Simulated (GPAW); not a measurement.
# CdPbS2 (P4/mmm) in GPAW: reference runs

How does CdPbS2 come out in PBEsol? The cell is run as given and disturbed.

Everything below comes from runs of GPAW 26.7.0. Logs are shortened: lines on timing, memory, paths and dates and some standing lists are left out, and cuts for length are marked. The log counts tension as positive stress, the text compression.

## Step 1: Starting point

It takes space group P4/mmm (No. 123, tetragonal). Conventional cell: a = 4.092 Å, b = 4.092 Å, c = 5.794 Å, α = 90.00°, β = 90.00°, γ = 90.00°. Around Pb (site symmetry 4/mmm) lie 6 S at 2.89 to 2.90 Å. Around Cd (site symmetry 4/mmm) lie 6 S at 2.89 to 2.90 Å. S (site symmetry 4/mmm) has 4 Cd at 2.89 Å and 2 Pb at 2.90 Å as nearest neighbours. Around S (site symmetry 4/mmm) lie 4 Pb at 2.89 Å and 2 Cd at 2.90 Å.

The cell comes from a database or a generator and needn't be the stable form of this composition.

## Step 2: Single point, PBEsol

Input file run.py:

```python
from ase import Atoms
from ase.dft.bandgap import bandgap
from ase.io import write
from ase.units import GPa
from gpaw import GPAW, PW, setup_paths

setup_paths.insert(0, '.')

atoms = Atoms(['Pb', 'Cd', 'S', 'S'],
              cell=[[4.091581, 0.0, 0.0],
                    [0.0, 4.091581, 0.0],
                    [0.0, 0.0, 5.794427]],
              scaled_positions=[[0.5, 0.5, 0.5],
                                [0.0, 0.0, 0.0],
                                [0.5, 0.5, 0.0],
                                [0.0, 0.0, 0.5]],
              pbc=True)

calc = GPAW(mode=PW(600),
            xc='PBEsol',
            kpts={'size': (7, 7, 5), 'gamma': True},
            occupations={'name': 'fermi-dirac', 'width': 0.05},
            nbands=32,
            convergence={'density': 1e-05, 'energy': 1e-05},
            maxiter=150,
            txt='gpaw.txt')
atoms.calc = calc
energy = atoms.get_potential_energy()
forces = atoms.get_forces()
stress = atoms.get_stress()
calc.write('gs.gpw')
write('result.traj', atoms)
print(f'Energy: {energy:.6f} eV')
print('Forces (eV/A):')
print(forces.round(4))
print('Stress (GPa):', (stress / GPa).round(3))
print('Fermi level:', round(calc.get_fermi_level(), 4), 'eV')
print(f'Gap: {bandgap(calc)[0]:.4f} eV, direct: {bandgap(calc, direct=True)[0]:.4f} eV')
```

Potentials or basis: PAW data sets generated in the run's folder for this functional, pw.

Command:

```
$ gpaw-setup -f PBEsol Cd Pb S
$ OMP_NUM_THREADS=1 python run.py
```

gpaw.txt:

```text
__  _  _
 | _ |_)|_||  |
 |__||  | ||/\| - 26.7.0

Input parameters:
  mode=PW(ecut=600.0),
  convergence={'density': 1e-05, 'energy': 1e-05},
  kpts=MonkhorstPack(size=(7, 7, 5), gamma=True),
  maxiter=150,
  nbands=32,
  occupations=Occupations(name='fermi-dirac', width=0.05),
  xc=XC(name='PBEsol')

Diagonalizing LCAO Hamiltonian
Converting LCAO to pw mode
    .---------.
   /|         |
  / |         |
 *  |         |
 |  |         |
 |  |  Pb     |
 S  |         |
 |  .---------.
 | /         /
 |/    S    /
 Cd--------*

Atoms  # Å, Bohr magnetons
|   | symbol |        x |        y |        z |    initial magnetic moments |
|---|--------|----------|----------|----------|-----------------------------|
| 0 |     Pb | 2.045790 | 2.045790 | 2.897213 | ( 0.0000,  0.0000,  0.0000) |
| 1 |     Cd | 0.000000 | 0.000000 | 0.000000 | ( 0.0000,  0.0000,  0.0000) |
| 2 |      S | 2.045790 | 2.045790 | 0.000000 | ( 0.0000,  0.0000,  0.0000) |
| 3 |      S | 0.000000 | 0.000000 | 2.897213 | ( 0.0000,  0.0000,  0.0000) |

Unit cell  # Å
| periodic |        x |        y |        z |  lengths |    angles |
|----------|----------|----------|----------|----------|-----------|
|      yes | 4.091581 | 0.000000 | 0.000000 | 4.091581 | 90.000000 |
|      yes | 0.000000 | 4.091581 | 0.000000 | 4.091581 | 90.000000 |
|      yes | 0.000000 | 0.000000 | 5.794427 | 5.794427 | 90.000000 |

Number of symmetries: 16
Symmetry operations  # r_c * U_cc + t_c -> r_c
|    | kind |            matrix            |
|----|------|------------------------------|
|  0 |  E   |  1, 0, 0,  0, 1, 0,  0, 0, 1 |
|  1 |  σ   |  1, 0, 0,  0, 1, 0,  0, 0,-1 |
|  2 |  σ   |  1, 0, 0,  0,-1, 0,  0, 0, 1 |
|  3 |  C2  |  1, 0, 0,  0,-1, 0,  0, 0,-1 |
|  4 |  σ   |  0, 1, 0,  1, 0, 0,  0, 0, 1 |
|  5 |  C2  |  0, 1, 0,  1, 0, 0,  0, 0,-1 |
|  6 |  C4  |  0, 1, 0, -1, 0, 0,  0, 0, 1 |
|  7 |  S4  |  0, 1, 0, -1, 0, 0,  0, 0,-1 |
|  8 |  C4  |  0,-1, 0,  1, 0, 0,  0, 0, 1 |
|  9 |  S4  |  0,-1, 0,  1, 0, 0,  0, 0,-1 |
| 10 |  σ   |  0,-1, 0, -1, 0, 0,  0, 0, 1 |
| 11 |  C2  |  0,-1, 0, -1, 0, 0,  0, 0,-1 |
| 12 |  σ   | -1, 0, 0,  0, 1, 0,  0, 0, 1 |
| 13 |  C2  | -1, 0, 0,  0, 1, 0,  0, 0,-1 |
| 14 |  C2  | -1, 0, 0,  0,-1, 0,  0, 0, 1 |
| 15 |  i   | -1, 0, 0,  0,-1, 0,  0, 0,-1 |

BZ-sampling:
  Number of BZ points: 245
  Number of IBZ points: 30

  Monkhorst-Pack size: [7, 7, 5]
  Monkhorst-Pack shift: [0, 0, 0]

K-points  # in reciprocal-cell coordinates
|     |                                coordinates |     weight |
|-----|--------------------------------------------|------------|
|   0 | (  0.00000000,   0.00000000,   0.00000000) | 0.00408163 |
|   1 | (  0.00000000,   0.00000000,   0.20000000) | 0.00816327 |
|   2 | (  0.00000000,   0.00000000,   0.40000000) | 0.00816327 |
|   3 | (  0.14285714,   0.00000000,   0.00000000) | 0.01632653 |
|   4 | (  0.14285714,   0.00000000,   0.20000000) | 0.03265306 |
|   5 | (  0.14285714,   0.00000000,   0.40000000) | 0.03265306 |
|   6 | (  0.14285714,   0.14285714,   0.00000000) | 0.01632653 |
|   7 | (  0.14285714,   0.14285714,   0.20000000) | 0.03265306 |
|   8 | (  0.14285714,   0.14285714,   0.40000000) | 0.03265306 |
|   9 | (  0.28571429,   0.00000000,   0.00000000) | 0.01632653 |
| ... |                                            |            |
|  29 | (  0.42857143,   0.42857143,   0.40000000) | 0.03265306 |

Plane wave coefficients: 3257
Cutoff: 600.0 eV

Spin-components: 1 (collinear spins)
Bands:           32
Projectors:      22
Spin-degeneracy: 2
Datatype:        complex128

Parallelization:
  kpt:    1
  domain: 1
  band:   1

Density:
  Valence electrons: 38.0
  Components: 1
  Grid points: [24 24 35]
  Charge: 0.0  # |e|

Potential:
  Grid points: [24 24 35]

species:
  Pb:
    name:    Lead
    Z:       82.0
    valence: 14
    core:    68
    charge:  0.0  # [|e|]
    compensation charges:
      type: gauss
      rc: 0.38  # [Å]
      lmax: 2
    cutoffs:
      filter: 2.36  # [Å]
      core: 2.43  # [Å]
    projectors
    | kind |    occ | energy [eV] | rcut [Å] |
    |------|--------|-------------|----------|
    |   6s |  2.000 |     -12.024 |    1.259 |
    |   6p |  2.000 |      -3.525 |    1.275 |
    |   5d | 10.000 |     -21.194 |    1.217 |
    |    s |        |      15.187 |    1.259 |
    |    p |        |      23.686 |    1.275 |
    |    d |        |       6.017 |    1.217 |

    Using partial waves for Pb as LCAO basis

  Cd:
    name:    Cadmium
    Z:       48.0
    valence: 12
    core:    36
    charge:  0.0  # [|e|]
    compensation charges:
      type: gauss
      rc: 0.38  # [Å]
      lmax: 2
    cutoffs:
      filter: 2.12  # [Å]
      core: 2.62  # [Å]
    projectors
    | kind |    occ | energy [eV] | rcut [Å] |
    |------|--------|-------------|----------|
    |   5s |  2.000 |      -5.696 |    1.191 |
    |   5p |  0.000 |      -1.145 |    1.228 |
    |   4d | 10.000 |     -11.735 |    1.164 |
    |    s |        |      21.516 |    1.191 |
    |    p |        |      26.066 |    1.228 |
    |    d |        |      15.476 |    1.164 |

    Using partial waves for Cd as LCAO basis

  S:
    name:    Sulfur
    Z:       16.0
    valence: 6
    core:    10
    charge:  0.0  # [|e|]
    compensation charges:
      type: gauss
      rc: 0.24  # [Å]
      lmax: 2
    cutoffs:
      filter: 1.77  # [Å]
      core: 1.66  # [Å]
    projectors
    | kind |    occ | energy [eV] | rcut [Å] |
    |------|--------|-------------|----------|
    |   3s |  2.000 |     -17.192 |    0.974 |
    |   3p |  4.000 |      -6.978 |    0.979 |
    |    s |        |      10.020 |    0.974 |
    |    p |        |      20.234 |    0.979 |
    |    d |        |       0.000 |    0.900 |

    Using partial waves for S as LCAO basis

Reference energy: -740905.703270  # eV

eigensolver:
  PPCG
  Converge bands: occupied
  niter=2

density mixing:
  MSR1-Mixer
  Pratt-step length: 0.05
  Maximum mixing coefficient: 0.75
  Old densities: 10
  SVD Regularization: 0.005
  Good broyden scale: 1.0
  Trust region scale: 1.0
  Backstep threshold: 4.0
  History deletion threshold: 6.0
  Fourier metric: weight=20.0, sigma=0.015

occupation numbers:
  Fermi-Dirac:
    width: 0.0500  # eV

poisson solver:
  ecut: 4800.0  # eV

xc functional:
  name: PBEsol with 2 nearest neighbor stencil

convergence criteria:
- Maximum integral of absolute [dens]ity change: 1e-05 electrons / valence electron
- Maximum [total energy] change in last 3 cyles: 1e-05 eV / valence electron
- Maximum integral of absolute [eigenst]ate change: 4e-08 eV^2 / valence electron
maximum number of iterations: 150

SCF iterations
|iter     | |      energy | eigst |  dens |
|---------|-|-------------|-------|-------|
|iter:   1| |  -17.110821 | -0.21 |       |
|iter:   2| |  -16.884960 | -1.94 | -1.16 |
|iter:   3| |  -16.167566 | -1.48 | -1.21 |
|iter:   4| |  -16.163027 | -3.61 | -1.80 |
|iter:   5| |  -16.162500 | -4.22 | -2.20 |
|iter:   6| |  -16.162365 | -4.85 | -2.99 |
|iter:   7| |  -16.162385c| -6.19 | -3.33 |
|iter:   8| |  -16.162386c| -6.90 | -3.85 |
|iter:   9| |  -16.162386c| -8.24c| -4.64 |
|iter:  10| |  -16.162386c| -8.65c| -5.24c|

Converged in 10 steps
Energy contributions relative to reference atoms: (reference = -740905.703270)

Energy contributions:
  Kinetic:          25.608778
  Coulomb:         -25.750373
  Zero:              0.175655
  External:          0.000000
  Xc:              -16.194255
  Entropy:          -0.004383
  Spinorbit:         0.000000
  ----------------------------
  Free energy:     -16.164578
  Extrapolated:    -16.162386

dipole moment: (-26.540455, -26.540455, -37.587890)  # |e|*Ang

Fermi level: 5.656
Eigenvalues  # (at kpt = [0.000, 0.000, 0.000])
| band index |      eig [eV] | occ [0-2] |
|------------|---------------|-----------|
|          0 |       -10.902 |     2.000 |
|        ... |               |           |
|         12 |        -0.408 |     2.000 |
|         13 |         0.727 |     2.000 |
|         14 |         2.511 |     2.000 |
|         15 |         2.511 |     2.000 |
|         16 |         3.887 |     2.000 |
|         17 |         3.926 |     2.000 |
[... 8 lines left out ...]
|         26 |        13.159 |     0.000 |
|         27 |        13.748 |     0.000 |
|        ... |               |           |
|         31 |        15.567 |     0.000 |

No gap
No difference between direct/indirect transitions

Forces  # eV/Ang
|        x |        y |       z |
|----------|----------|---------|
| -0.00000 |  0.00000 | 0.00000 |  # Pb   0
| -0.00000 | -0.00000 | 0.00000 |  # Cd   1
| -0.00000 |  0.00000 | 0.00000 |  # S    2
|  0.00000 |  0.00000 | 0.00000 |  # S    3

Stress tensor  # eV/Ang^3
|        x |        y |        z |
|----------|----------|----------|
| 0.024155 | 0.000000 | 0.000000 |
| 0.000000 | 0.024155 | 0.000000 |
| 0.000000 | 0.000000 | 0.025825 |

# Writing to gs.gpw (mode='')
```

It took 53 s on 1 thread of Arm Neoverse V2, shared host; peak memory 0.24 GiB.

What came out:

| Quantity | Value |
| --- | --- |
| Free energy | -16.1646 eV |
| Pressure | -4.0 GPa |
| Band gap on the k mesh | none (metal or under the smearing width) |

Stress tensor (GPa, compression positive):
```
-3.87  0.00  0.00
 0.00 -3.87  0.00
 0.00  0.00 -4.14
```

Levels at points of the mesh, in eV from the Fermi level:
| k point | band 15 | band 16 | band 17 | band 18 | band 19 | band 20 | band 21 | band 22 | band 23 | band 24 |
| --- | --- | --- | --- | --- | --- | --- | --- | --- | --- | --- |
| (0.00, 0.00, 0.00) | -3.14 | -3.14 | -1.77 | -1.73 | -1.73 | -0.96 | 4.39 | 6.15 | 6.15 | 6.15 |

Spin-orbit coupling is left out, which matters for the levels of Pb.

## Step 3: Single point, PBEsol (atoms moved at random, drawn with an rms of 0.05 Å)

run.py, as its differences from that of step 2:

```diff
@@ -12,6 +12,6 @@
                     [0.0, 0.0, 5.794427]],
-              scaled_positions=[[0.5, 0.5, 0.5],
-                                [0.0, 0.0, 0.0],
-                                [0.5, 0.5, 0.0],
-                                [0.0, 0.0, 0.5]],
+              scaled_positions=[[0.497421, 0.496492, 0.50542],
+                                [-0.002445, 0.002556, 0.004309],
+                                [0.494198, 0.50344, -0.00231],
+                                [0.003202, -0.007412, 0.499489]],
               pbc=True)
```

Potentials or basis: PAW data sets generated in the run's folder for this functional, pw.

Command:

```
$ gpaw-setup -f PBEsol Cd Pb S
$ OMP_NUM_THREADS=1 python run.py
```

Run time: 3.4 min. Hardware: 1 thread of Arm Neoverse V2, shared host; peak memory 0.47 GiB.

It converged, with:

* Free energy: -16.1618 eV
* Pressure: -3.9 GPa
* Largest force: 0.080 eV/Å
* Band gap on the k mesh: none (metal or under the smearing width)

Forces on the atoms (eV/Å):
```
Pb   0.026 -0.005 -0.075
Cd   0.007 -0.007  0.024
S    0.016 -0.030  0.062
S   -0.049  0.042 -0.012
```

Stress tensor (GPa, compression positive):
```
-3.85 -0.01 -0.01
-0.01 -3.86  0.01
-0.01  0.01 -4.06
```

Levels at points of the mesh, in eV from the Fermi level:
```
           k point  band 17  band 18  band 19  band 20  band 21  band 22
(0.00, 0.00, 0.00)    -1.77    -1.73    -1.73    -0.96     4.38     6.13
```

The run has no spin-orbit coupling, so splittings on Pb are missing.
